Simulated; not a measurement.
Geometry optimisation, DFT LDA, scalar-relativistic, plane waves, PAW.

Input:

```yaml
crystal:
  lattice:
    - [0.0, 4.2131, 4.2131]
    - [4.2131, 0.0, 4.2131]
    - [4.2131, 4.2131, 0.0]
  atoms:
    - { symbol: Mg, position: [0.0, 0.0, 0.0] }
    - { symbol: O, position: [0.25, 0.25, 0.25] }
    - { symbol: Mg, position: [0.0, 0.0, 0.5] }
    - { symbol: O, position: [0.25, 0.25, 0.75] }
    - { symbol: Mg, position: [0.0, 0.5, 0.0] }
    - { symbol: O, position: [0.25, 0.75, 0.25] }
    - { symbol: Mg, position: [0.0, 0.5, 0.5] }
    - { symbol: O, position: [0.25, 0.75, 0.75] }
    - { symbol: Mg, position: [0.5, 0.0, 0.0] }
    - { symbol: O, position: [0.75, 0.25, 0.25] }
    - { symbol: Mg, position: [0.5, 0.0, 0.5] }
    - { symbol: O, position: [0.75, 0.25, 0.75] }
    - { symbol: Mg, position: [0.5, 0.5, 0.0] }
    - { symbol: O, position: [0.75, 0.75, 0.25] }
    - { symbol: Mg, position: [0.5, 0.5, 0.5] }
    - { symbol: O, position: [0.75, 0.75, 0.75] }
    - { symbol: Si, position: [-0.12435841, 0.87437483, 0.3657388] }
basis:
  ecutwfc: 420.0
kpoints:
  mp_grid: { grid: [2, 2, 2] }
hamiltonian:
  xc: lda
  pseudopotentials: { kind: paw, paw: { folder: soft_1 } }
scf:
  occupations: { method: gaussian, width: 0.05 }
  lower_state_search: "off"
relax:
  f_tol: 0.03
  max_steps: 60
  adjacent_minimum: "off"
```

Run as:

```bash
$ dft run input.yaml --threads 1 --pin off --max-ram 3072MiB --backend cpu --events-out ev --progress --plain --runs-dir out
```

Task: Where does it end, and by what steps?

Result: The forces met the threshold. The force dipped under the threshold on the way, but the program's further checks kept it going. Limits of this set-up: coarse k mesh, PAW files made for another functional, a small cell, in which the defect meets its images. After 29 steps the energy has fallen by 13.456 eV; Si17 moved furthest, 0.95 Å. The start is strongly strained (largest force component 9 eV/Å), so its close contacts needn't be bonds. Parted: Mg1–O10 (2.11 → 2.82 Å), O10–Si17 (1.83 → 2.64 Å), O16–Si17 (1.87 → 2.87 Å). Joined: Mg5–Si17 (3.44 → 2.47 Å), Mg13–Si17 (3.47 → 2.47 Å).

```tsv
step	energy less start (eV)	largest force component (eV/Å)	accepted
0	0.0000	9.212	yes
2	-9.7700	1.026	yes
4	-10.2246	1.730	yes
6	-11.7406	1.813	yes
8	-13.1793	1.003	yes
10	-13.3291	0.216	yes
12	-13.3373	0.142	yes
14	-13.3635	0.139	yes
16	-13.3511	0.458	no
18	-13.3763	0.271	yes
20	-13.3824	0.197	yes
22	-13.3885	0.046	yes
24	-13.3947	0.194	yes
26	-13.4219	0.484	yes
28	-13.4557	0.026	yes
29	-13.4557	0.026	yes
```

```xyz
17
Lattice="0.0000 4.2131 4.2131 4.2131 0.0000 4.2131 4.2131 4.2131 0.0000" Properties=species:S:1:pos:R:3
Mg -0.539 -0.412 0.410
O 2.120 2.149 2.062
Mg 2.058 2.001 0.001
O 4.278 4.259 2.157
Mg 2.271 0.103 2.088
O 4.269 2.294 4.398
Mg 4.856 2.494 1.719
O 6.123 4.130 4.299
Mg 0.111 2.083 2.127
O 2.226 4.177 4.247
Mg 2.056 4.205 2.209
O 4.278 6.267 4.166
Mg 2.271 2.120 4.109
O 4.268 4.024 6.131
Mg 4.223 4.235 4.190
O 6.634 6.409 6.230
Si 4.278 1.036 3.174
```

Whether the end is a true minimum wasn't checked by a vibrational analysis.

Run time: 100 s on 1 thread of Arm Neoverse V2, on a shared host, peak memory 0.39 GiB.
